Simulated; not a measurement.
# C2H7BS: a spread of methods and bases

How do the results and run time of C2H7BS respond when the settings are drawn wide?

Program: an electronic-structure code, Gaussian basis. Level of theory: the settings change from run to run. These are calculated values, not measurements.

## Step 1: The molecule

The geometry comes from an earlier relaxation with PBE0-D4 in a triple-zeta def2 set; it is a stationary point, not always the lowest conformer.

11 atoms, charge 0, spin multiplicity 1.

Atoms are counted from 1 here; the program's logs count them from 0.

Bond lengths: B1–C2 1.564 Å, B1–S3 2.018 Å, B1–H5 1.198 Å, B1–H6 1.197 Å, C2–S3 1.830 Å, C2–H7 1.086 Å, C2–H8 1.087 Å, S3–C4 1.797 Å, C4–H9 1.090 Å, C4–H10 1.090 Å, C4–H11 1.089 Å. Angles: C2–B1–S3 59.9°, C2–B1–H5 119.6°, C2–B1–H6 118.7°, S3–B1–H5 109.3°, S3–B1–H6 109.0°, H5–B1–H6 120.4°, B1–C2–S3 72.5°, B1–C2–H7 121.0°, B1–C2–H8 122.1°, S3–C2–H7 109.3°, S3–C2–H8 110.1°, H7–C2–H8 112.4°, B1–S3–C2 47.6°, B1–S3–C4 103.7°, C2–S3–C4 101.4°, S3–C4–H9 107.6°, S3–C4–H10 110.0°, S3–C4–H11 109.4° and more.

## Step 2: RPA/aug-pcseg-2

This run has multiplicity 3, atoms shaken by 0.08 Å.

Contents of in.yaml:

```yaml
crystal:
  periodic: [false, false, false]
  atoms:
    - {symbol: B, position_ang: [-0.078857, 1.369515, 0.423138]}
    - {symbol: C, position_ang: [-0.701837, 0.136935, 1.020112]}
    - {symbol: S, position_ang: [1.057372, -0.102659, 0.566227]}
    - {symbol: C, position_ang: [0.495368, -1.206088, -1.130862]}
    - {symbol: H, position_ang: [-0.267272, 1.570258, -0.697969]}
    - {symbol: H, position_ang: [0.482723, 2.276865, 1.063148]}
    - {symbol: H, position_ang: [-0.764992, 0.026156, 2.286851]}
    - {symbol: H, position_ang: [-1.457255, -0.424234, 0.606986]}
    - {symbol: H, position_ang: [1.389053, -1.202826, -1.661877]}
    - {symbol: H, position_ang: [0.270752, -2.059905, -0.698446]}
    - {symbol: H, position_ang: [-0.134708, -0.678269, -1.579064]}
basis:
  gaussian: {orbitals: aug-pcseg-2}
magnetization: {spin_polarized: true, initial_magnetization: 2}
hamiltonian: {xc: {name: HF}}
correlation: {method: rpa}
```

Command:

```bash
> dft run in.yaml --threads 2 --pin off --events-out ev --progress --plain --max-ram 4352MiB
```

What it wrote:

```text
Functional definition: HF
  name "HF"
  cite "Fock, Z. Phys. 61, 126 (1930) doi:10.1007/BF01340294"
  parent pbe
  exchange = exact_x
  correlation = 0
2088 factors; integrals over basis functions are off by at most 1.0e-3 eV
mean field evaluation 1: about -13648.8403 eV, gradient 3.0e1 eV
mean field evaluation 2: about -13649.1303 eV, gradient 3.0e1 eV
mean field evaluation 4: about -13654.3708 eV, gradient 3.6e0 eV
mean field evaluation 8: about -13654.6169 eV, gradient 9.9e-1 eV
mean field evaluation 16: about -13654.7262 eV, gradient 3.1e-1 eV
mean field evaluation 32: about -13654.7400 eV, gradient 2.0e0 eV
mean field evaluation 64: about -13649.1932 eV, gradient 2.6e1 eV
mean field evaluation 96: about -13654.6803 eV, gradient 3.8e-1 eV
mean field -13654.78248452 eV, -501.8040007622 hartree, gradient 1.9e-6 eV, S^2 2.027603; 7 other end points of the search recorded, 0 dependent functions left out
8 core orbitals not correlated: weight in the atoms' cores, before any rotation towards them, 1.000 or more for the frozen orbitals, at most 0.000 for the correlated occupied ones
reference -13654.78248452 eV, -501.8040007622 hartree; 13, 11 occupied and 328, 330 virtual orbitals, 2088 factors
Total energy: -13676.24191315 eV, -502.5926202187 hartree
```

Wall time 2.1 min (2 threads of Arm Neoverse V2, shared host); peak memory 1.7 GiB.

⟨S²⟩ 2.028.

## Step 3: wB97X-V/ANO-RCC-VTZP

Options: finite nuclei.

Contents of in.yaml:

```yaml
crystal:
  periodic: [false, false, false]
  atoms:
    - {symbol: B, position_ang: [-0.068883, 1.437673, 0.384865]}
    - {symbol: C, position_ang: [-0.709325, 0.200566, 1.095207]}
    - {symbol: S, position_ang: [0.948898, -0.300501, 0.503941]}
    - {symbol: C, position_ang: [0.540042, -1.140050, -1.031953]}
    - {symbol: H, position_ang: [-0.331854, 1.663708, -0.761991]}
    - {symbol: H, position_ang: [0.485978, 2.261580, 1.053236]}
    - {symbol: H, position_ang: [-0.739948, 0.131589, 2.178785]}
    - {symbol: H, position_ang: [-1.475228, -0.406003, 0.619644]}
    - {symbol: H, position_ang: [1.445186, -1.179224, -1.638053]}
    - {symbol: H, position_ang: [0.195682, -2.152546, -0.822037]}
    - {symbol: H, position_ang: [-0.225049, -0.573794, -1.561043]}
basis:
  gaussian: {orbitals: ANO-RCC-VTZP, nuclear_model: gaussian}
hamiltonian: {xc: {name: wB97X-V}}
```

Same command.

What it wrote, cut to the lines that bear on the results:

```text
Functional definition: wB97X-V
  name "wB97X-V"
  cite "Mardirossian & Head-Gordon, Phys. Chem. Chem. Phys. 16, 9904 (2014) doi:10.1039/C3CP54374A"
  cite "Becke, J. Chem. Phys. 107, 8554 (1997) doi:10.1063/1.475007"
  cite "Vydrov & Van Voorhis, J. Chem. Phys. 133, 244103 (2010) doi:10.1063/1.3521275"
[...]
      + integral(e_c_pw_opposite_spin*poly(b97_u_opposite, cos0, cos1)) + vv10(b, c)
1453 factors; their error is unknown
412 factors; integrals over basis functions are off by at most 8.4e-6 eV
[...]
mean field -13729.62607847 eV, -504.5544521089 hartree, gradient 2.5e-5 eV, S^2 0.000000; 0 other end points of the search recorded, 0 dependent functions left out
reference -13729.62607555 eV, -504.5544520016 hartree; 20, 20 occupied and 202, 202 virtual orbitals, 1453 factors
Total energy: -13729.62607555 eV, -504.5544520016 hartree
Relativity: scalar
```

Run time: 17 s. Hardware: 2 threads of Arm Neoverse V2, shared host; peak memory 0.68 GiB.

## Step 4: wB97X/6-31G

in.yaml, as its differences from that of step 3:

```diff
@@ -15,3 +15,3 @@
 basis:
-  gaussian: {orbitals: ANO-RCC-VTZP, nuclear_model: gaussian}
-hamiltonian: {xc: {name: wB97X-V}}
+  gaussian: {orbitals: 6-31G}
+hamiltonian: {xc: {name: wB97X}}
```

Same command.

What it wrote, cut to the lines that bear on the results:

```text
Functional definition: wB97X
  name "wB97X"
  cite "Chai & Head-Gordon, J. Chem. Phys. 128, 084106 (2008) doi:10.1063/1.2834918"
  cite "Becke, J. Chem. Phys. 107, 8554 (1997) doi:10.1063/1.475007"
[...]
  # The coefficients of nought are those of the uniform gas.
[...]
      + exact_x_lr(omega)
[...]
      + integral(e_c_pw_opposite_spin*poly(b97_u_opposite, 1, cos1, cos2, cos3, cos4))
744 factors; integrals over basis functions are off by at most 2.2e-4 eV
254 factors; integrals over basis functions are off by at most 3.9e-6 eV
[...]
mean field -13696.30254236 eV, -503.3298347446 hartree, gradient 4.6e-5 eV, S^2 0.000000; 0 other end points of the search recorded, 0 dependent functions left out
reference -13696.30252009 eV, -503.3298339259 hartree; 20, 20 occupied and 34, 34 virtual orbitals, 744 factors
Total energy: -13696.30252009 eV, -503.3298339259 hartree
```

Run time: 2.3 s. Hardware: 2 threads of Arm Neoverse V2, shared host.

## Step 5: BHLYP/def2-mTZVP

This run has coordinates scaled by 1.12, D3(BJ) dispersion.

Contents of in.yaml:

```yaml
crystal:
  periodic: [false, false, false]
  atoms:
    - {symbol: B, position_ang: [-0.077149, 1.610194, 0.431049]}
    - {symbol: C, position_ang: [-0.794444, 0.224634, 1.226632]}
    - {symbol: S, position_ang: [1.062766, -0.336561, 0.564414]}
    - {symbol: C, position_ang: [0.604847, -1.276856, -1.155788]}
    - {symbol: H, position_ang: [-0.371677, 1.863353, -0.853429]}
    - {symbol: H, position_ang: [0.544296, 2.532970, 1.179624]}
    - {symbol: H, position_ang: [-0.828742, 0.147380, 2.440239]}
    - {symbol: H, position_ang: [-1.652255, -0.454723, 0.694001]}
    - {symbol: H, position_ang: [1.618608, -1.320730, -1.834620]}
    - {symbol: H, position_ang: [0.219164, -2.410852, -0.920681]}
    - {symbol: H, position_ang: [-0.252055, -0.642649, -1.748369]}
basis:
  gaussian: {orbitals: def2-mTZVP}
hamiltonian: {xc: {name: BHLYP}, dispersion: d3bj}
```

The command is unchanged.

What it wrote:

```text
Functional definition: BHLYP
  name "BHLYP"
  cite "Becke, J. Chem. Phys. 98, 1372 (1993) doi:10.1063/1.464304"
  cite "Becke, Phys. Rev. A 38, 3098 (1988) doi:10.1103/PhysRevA.38.3098"
  cite "Lee, Yang & Parr, Phys. Rev. B 37, 785 (1988) doi:10.1103/PhysRevB.37.785"
  parameter a = 0.5
  exchange = (1 - a)*b88_x + a*exact_x
  correlation = lyp_c
1241 factors; their error is unknown
mean field evaluation 1: about -13692.0508 eV, gradient 3.5e1 eV
mean field evaluation 2: about -13691.7111 eV, gradient 3.7e1 eV
mean field evaluation 4: about -13695.4022 eV, gradient 1.5e0 eV
mean field evaluation 8: about -13695.4076 eV, gradient 2.8e-2 eV
mean field evaluation 16: about -13695.5179 eV, gradient 5.6e-5 eV
mean field -13695.51785531 eV, -503.3009980273 hartree, gradient 5.6e-5 eV, S^2 0.000000; 0 other end points of the search recorded, 0 dependent functions left out
reference -13695.51804925 eV, -503.3010051544 hartree; 20, 20 occupied and 80, 80 virtual orbitals, 1241 factors
Total energy: -13695.81823504 eV, -503.3120367788 hartree
```

Wall time 1.4 s (2 threads of Arm Neoverse V2, shared host).

## Step 6: RPA/6-31G*

Set apart from the defaults: atoms shaken by 0.15 Å, density fitting with cc-pVTZ-jkfit, a point charge of 2.00 e beside it.

Contents of in.yaml:

```yaml
crystal:
  periodic: [false, false, false]
  atoms:
    - {symbol: B, position_ang: [-0.374913, 1.390726, 0.433986]}
    - {symbol: C, position_ang: [-0.937476, 0.154549, 1.018262]}
    - {symbol: S, position_ang: [0.770674, -0.256784, 0.522244]}
    - {symbol: C, position_ang: [0.623996, -0.822831, -0.888584]}
    - {symbol: H, position_ang: [-0.327591, 1.629099, -0.491647]}
    - {symbol: H, position_ang: [0.346540, 2.401627, 0.773780]}
    - {symbol: H, position_ang: [-0.599330, 0.016280, 2.195817]}
    - {symbol: H, position_ang: [-1.620638, -0.165051, 0.777509]}
    - {symbol: H, position_ang: [1.687377, -0.930620, -1.715727]}
    - {symbol: H, position_ang: [0.078865, -1.961424, -0.684521]}
    - {symbol: H, position_ang: [-0.117904, -0.689872, -1.676324]}
basis:
  gaussian: {orbitals: "6-31G*", fitting: {mean_field: cc-pVTZ-jkfit}, point_charges: [{charge: 2.00, position_ang: [5.019, -0.886, -0.044]}]}
hamiltonian: {xc: {name: HF}}
correlation: {method: rpa}
```

The command is unchanged.

What it wrote:

```text
Functional definition: HF
  name "HF"
  cite "Fock, Z. Phys. 61, 126 (1930) doi:10.1007/BF01340294"
  parent pbe
  exchange = exact_x
  correlation = 0
568 factors; integrals over basis functions are off by at most 1.3e-1 eV
mean field evaluation 1: about -13648.7189 eV, gradient 2.4e1 eV
mean field evaluation 2: about -13650.5340 eV, gradient 7.4e0 eV
mean field evaluation 4: about -13650.7364 eV, gradient 5.5e-1 eV
mean field -13650.73782113 eV, -501.6553621242 hartree, gradient 1.3e-6 eV, S^2 0.000000; 0 other end points of the search recorded, 0 dependent functions left out
8 core orbitals not correlated: weight in the atoms' cores, before any rotation towards them, 1.000 or more for the frozen orbitals, at most 0.000 for the correlated occupied ones
reference -13650.73782113 eV, -501.6553621242 hartree; 12, 12 occupied and 58, 58 virtual orbitals, 568 factors
Total energy: -13666.13060696 eV, -502.2210365698 hartree
```

It took 0.3 s on 2 threads of Arm Neoverse V2, shared host.

## Step 7: SPW92/def2-mTZVPP

Contents of in.yaml:

```yaml
crystal:
  periodic: [false, false, false]
  atoms:
    - {symbol: B, position_ang: [-0.068883, 1.437673, 0.384865]}
    - {symbol: C, position_ang: [-0.709325, 0.200566, 1.095207]}
    - {symbol: S, position_ang: [0.948898, -0.300501, 0.503941]}
    - {symbol: C, position_ang: [0.540042, -1.140050, -1.031953]}
    - {symbol: H, position_ang: [-0.331854, 1.663708, -0.761991]}
    - {symbol: H, position_ang: [0.485978, 2.261580, 1.053236]}
    - {symbol: H, position_ang: [-0.739948, 0.131589, 2.178785]}
    - {symbol: H, position_ang: [-1.475228, -0.406003, 0.619644]}
    - {symbol: H, position_ang: [1.445186, -1.179224, -1.638053]}
    - {symbol: H, position_ang: [0.195682, -2.152546, -0.822037]}
    - {symbol: H, position_ang: [-0.225049, -0.573794, -1.561043]}
basis:
  gaussian: {orbitals: def2-mTZVPP}
hamiltonian: {xc: {name: SPW92}}
output: {forces: true}
```

Launched as before.

What it wrote, cut to the lines that bear on the results:

```text
Functional definition: SPW92
  name "SPW92"
  cite "Dirac, Proc. Camb. Phil. Soc. 26, 376 (1930) doi:10.1017/S0305004100016108"
  cite "Slater, Phys. Rev. 81, 385 (1951) doi:10.1103/PhysRev.81.385"
  cite "Perdew & Wang, Phys. Rev. B 45, 13244 (1992) doi:10.1103/PhysRevB.45.13244"
[...]
1196 factors; their error is unknown
[...]
mean field -13634.42384396 eV, -501.0558345213 hartree, gradient 2.4e-5 eV, S^2 0.000000; 0 other end points of the search recorded, 0 dependent functions left out
[...]
reference -13634.42388271 eV, -501.0558359452 hartree; 20, 20 occupied and 99, 99 virtual orbitals, 1196 factors
Total energy: -13634.42388271 eV, -501.0558359452 hartree
Atom 0 at    -0.068883     1.437673     0.384865 Å, force    -0.018958    -0.364445     0.119999 eV/Å
Atom 1 at    -0.709325     0.200566     1.095207 Å, force     0.221637     0.311118    -0.218980 eV/Å
Atom 2 at     0.948898    -0.300501     0.503941 Å, force     0.101285     0.177746     0.073059 eV/Å
Atom 3 at     0.540042    -1.140050    -1.031953 Å, force     0.035631     0.064823     0.222570 eV/Å
Atom 4 at    -0.331854     1.663708    -0.761991 Å, force    -0.034162     0.012876    -0.198289 eV/Å
Atom 5 at     0.485978     2.261580     1.053236 Å, force     0.094583     0.120114     0.108325 eV/Å
Atom 6 at    -0.739948     0.131589     2.178785 Å, force    -0.023905    -0.015701     0.375282 eV/Å
Atom 7 at    -1.475228    -0.406003     0.619644 Å, force    -0.277565    -0.214610    -0.178812 eV/Å
Atom 8 at     1.445186    -1.179224    -1.638053 Å, force     0.288573    -0.000372    -0.203524 eV/Å
Atom 9 at     0.195682    -2.152546    -0.822037 Å, force    -0.111090    -0.333939     0.074581 eV/Å
Atom 10 at    -0.225049    -0.573794    -1.561043 Å, force    -0.276029     0.242390    -0.174212 eV/Å
Dipole moment:    -0.033946    -0.601813    -0.174847 e Å
```

It took 1.1 s on 2 threads of Arm Neoverse V2, shared host.

Largest force 0.440 eV/Å, dipole 3.01 D.

## Step 8: LC-wPBE/def2-mTZVP

Set apart from the defaults: charge +1, multiplicity 2, coordinates scaled by 1.12, density fitting with def2-universal-jkfit.

Contents of in.yaml:

```yaml
crystal:
  periodic: [false, false, false]
  atoms:
    - {symbol: B, position_ang: [-0.077149, 1.610194, 0.431049]}
    - {symbol: C, position_ang: [-0.794444, 0.224634, 1.226632]}
    - {symbol: S, position_ang: [1.062766, -0.336561, 0.564414]}
    - {symbol: C, position_ang: [0.604847, -1.276856, -1.155788]}
    - {symbol: H, position_ang: [-0.371677, 1.863353, -0.853429]}
    - {symbol: H, position_ang: [0.544296, 2.532970, 1.179624]}
    - {symbol: H, position_ang: [-0.828742, 0.147380, 2.440239]}
    - {symbol: H, position_ang: [-1.652255, -0.454723, 0.694001]}
    - {symbol: H, position_ang: [1.618608, -1.320730, -1.834620]}
    - {symbol: H, position_ang: [0.219164, -2.410852, -0.920681]}
    - {symbol: H, position_ang: [-0.252055, -0.642649, -1.748369]}
basis:
  gaussian: {orbitals: def2-mTZVP, fitting: {mean_field: def2-universal-jkfit}}
total_charge: 1
magnetization: {spin_polarized: true, initial_magnetization: 1}
hamiltonian: {xc: {name: LC-wPBE}}
output: {forces: true}
```

The command is unchanged.

What it wrote, cut to the lines that bear on the results:

```text
Functional definition: LC-wPBE
  name "LC-wPBE"
  cite "Vydrov & Scuseria, J. Chem. Phys. 125, 234109 (2006) doi:10.1063/1.2409292"
  cite "Heyd & Scuseria, J. Chem. Phys. 120, 7274 (2004) doi:10.1063/1.1668634"
  cite "Ernzerhof & Perdew, J. Chem. Phys. 109, 3313 (1998) doi:10.1063/1.476928"
  cite "Perdew, Burke & Ernzerhof, Phys. Rev. Lett. 77, 3865 (1996) doi:10.1103/PhysRevLett.77.3865"
  parent pbe
[...]
479 factors; integrals over basis functions are off by at most 6.1e-1 eV
479 factors; integrals over basis functions are off by at most 3.8e-6 eV
[...]
mean field -13682.90317026 eV, -502.8374169020 hartree, gradient 1.0e-5 eV, S^2 0.760775; 2 other end points of the search recorded, 0 dependent functions left out
[...]
reference -13682.90317026 eV, -502.8374169023 hartree; 20, 19 occupied and 80, 81 virtual orbitals, 479 factors
[...]
Atom 1 at    -0.794444     0.224634     1.226632 Å, force     1.501541    -1.503544    -0.301175 eV/Å
Atom 2 at     1.062766    -0.336561     0.564414 Å, force    -3.477776    -1.261363    -1.490716 eV/Å
Atom 3 at     0.604847    -1.276856    -1.155788 Å, force     0.089861    -0.425987    -0.979247 eV/Å
Atom 4 at    -0.371677     1.863353    -0.853429 Å, force     0.768685    -0.793947     2.602576 eV/Å
Atom 5 at     0.544296     2.532970     1.179624 Å, force    -1.197311    -2.140121    -1.493613 eV/Å
Atom 6 at    -0.828742     0.147380     2.440239 Å, force     0.389686     0.486361    -3.229371 eV/Å
Atom 7 at    -1.652255    -0.454723     0.694001 Å, force     2.435367     1.938347     1.175969 eV/Å
Atom 8 at     1.618608    -1.320730    -1.834620 Å, force    -2.663113     0.230377     2.064880 eV/Å
Atom 9 at     0.219164    -2.410852    -0.920681 Å, force     1.038760     3.146627    -0.337127 eV/Å
Atom 10 at    -0.252055    -0.642649    -1.748369 Å, force     2.271766    -1.563735     1.854317 eV/Å
Dipole moment:    -0.205013    -0.359336    -0.075458 e Å
```

It took 4.4 s on 2 threads of Arm Neoverse V2, shared host.

Largest force 3.989 eV/Å, ⟨S²⟩ 0.761.

## Step 9: rPW86-PBE/def2-mTZVP

Set apart from the defaults: charge -1, multiplicity 2, D3(BJ) with three-body dispersion, the search for lower states set to full.

Contents of in.yaml:

```yaml
crystal:
  periodic: [false, false, false]
  atoms:
    - {symbol: B, position_ang: [-0.068883, 1.437673, 0.384865]}
    - {symbol: C, position_ang: [-0.709325, 0.200566, 1.095207]}
    - {symbol: S, position_ang: [0.948898, -0.300501, 0.503941]}
    - {symbol: C, position_ang: [0.540042, -1.140050, -1.031953]}
    - {symbol: H, position_ang: [-0.331854, 1.663708, -0.761991]}
    - {symbol: H, position_ang: [0.485978, 2.261580, 1.053236]}
    - {symbol: H, position_ang: [-0.739948, 0.131589, 2.178785]}
    - {symbol: H, position_ang: [-1.475228, -0.406003, 0.619644]}
    - {symbol: H, position_ang: [1.445186, -1.179224, -1.638053]}
    - {symbol: H, position_ang: [0.195682, -2.152546, -0.822037]}
    - {symbol: H, position_ang: [-0.225049, -0.573794, -1.561043]}
basis:
  gaussian: {orbitals: def2-mTZVP}
total_charge: -1
magnetization: {spin_polarized: true, initial_magnetization: 1}
hamiltonian: {xc: {name: rPW86-PBE}, dispersion: d3bjatm}
scf: {lower_state_search: full}
output: {forces: true}
```

The command is unchanged.

What it wrote, cut to the lines that bear on the results:

```text
Functional definition: rPW86-PBE
  name "rPW86-PBE"
  cite "Murray, Lee & Langreth, J. Chem. Theory Comput. 5, 2754 (2009) doi:10.1021/ct900365q"
  cite "Perdew, Burke & Ernzerhof, Phys. Rev. Lett. 77, 3865 (1996) doi:10.1103/PhysRevLett.77.3865"
  parent pbe
[...]
1076 factors; their error is unknown
[...]
mean field -13715.22944206 eV, -504.0253854794 hartree, gradient 1.6e-5 eV, S^2 0.751030; 14 other end points of the search recorded, 0 dependent functions left out
[...]
reference -13715.22956882 eV, -504.0253901376 hartree; 21, 20 occupied and 79, 80 virtual orbitals, 1076 factors
Total energy: -13715.46427054 eV, -504.0340152669 hartree
Atom 0 at    -0.068883     1.437673     0.384865 Å, force    -0.162415    -0.123199    -0.033270 eV/Å
Atom 1 at    -0.709325     0.200566     1.095207 Å, force    -2.246204     0.333770     0.054464 eV/Å
Atom 2 at     0.948898    -0.300501     0.503941 Å, force     4.327009    -0.008274     1.492522 eV/Å
Atom 3 at     0.540042    -1.140050    -1.031953 Å, force    -0.676703    -0.083540    -0.845399 eV/Å
Atom 4 at    -0.331854     1.663708    -0.761991 Å, force    -0.126079     0.179069    -0.069472 eV/Å
Atom 5 at     0.485978     2.261580     1.053236 Å, force     0.053724     0.260417     0.023163 eV/Å
Atom 6 at    -0.739948     0.131589     2.178785 Å, force     0.011394    -0.042208     0.124356 eV/Å
Atom 7 at    -1.475228    -0.406003     0.619644 Å, force    -0.545101     0.070198     0.015843 eV/Å
Atom 8 at     1.445186    -1.179224    -1.638053 Å, force     0.133233    -0.038206     0.026440 eV/Å
Atom 9 at     0.195682    -2.152546    -0.822037 Å, force    -0.180991    -0.689633    -0.032628 eV/Å
Atom 10 at    -0.225049    -0.573794    -1.561043 Å, force    -0.587865     0.141606    -0.756019 eV/Å
Dipole moment:    -0.055307    -0.404479     0.152597 e Å
```

Wall time 31 s (2 threads of Arm Neoverse V2, shared host); peak memory 0.33 GiB.

Largest force 4.577 eV/Å, ⟨S²⟩ 0.751.

## Step 10: All runs side by side

```csv
level,charge,multiplicity,geometry,functions,energy (eV),time
RPA/aug-pcseg-2,0,3,shaken,349,-13676.242,2.1 min
wB97X-V/ANO-RCC-VTZP,0,1,relaxed,222,-13729.626,17 s
wB97X/6-31G,0,1,relaxed,54,-13696.303,2.3 s
BHLYP/def2-mTZVP,0,1,scaled,100,-13695.818,1.4 s
RPA/6-31G*,0,1,"shaken, point charge",78,-13666.131,0.3 s
SPW92/def2-mTZVPP,0,1,relaxed,119,-13634.424,1.1 s
LC-wPBE/def2-mTZVP,1,2,scaled,100,-13682.903,4.4 s
rPW86-PBE/def2-mTZVP,-1,2,relaxed,100,-13715.464,31 s
```

## Step 11: Results

| quantity | value |
| --- | --- |
| runs | 8 |
| quickest | RPA/6-31G*, 0.3 s |
| slowest | RPA/aug-pcseg-2, 2.1 min |
| spread of total energies, same state and geometry | 95.2 eV |

RPA/aug-pcseg-2 took 423 times as long as RPA/6-31G*. The jobs differ in tasks and options as well as level. The totals spread over 95 eV; they can't be compared across methods or bases. Some of these runs are scalar-relativistic and others not, which shifts the totals of all-electron atoms past neon by eV; core potentials, where a basis has them, take the core out of the total altogether. At the PBE0-D4/def2-TZVP geometry and in the same state, runs without warnings or point charges leave forces up to 0.44 eV/Å (SPW92/def2-mTZVPP).
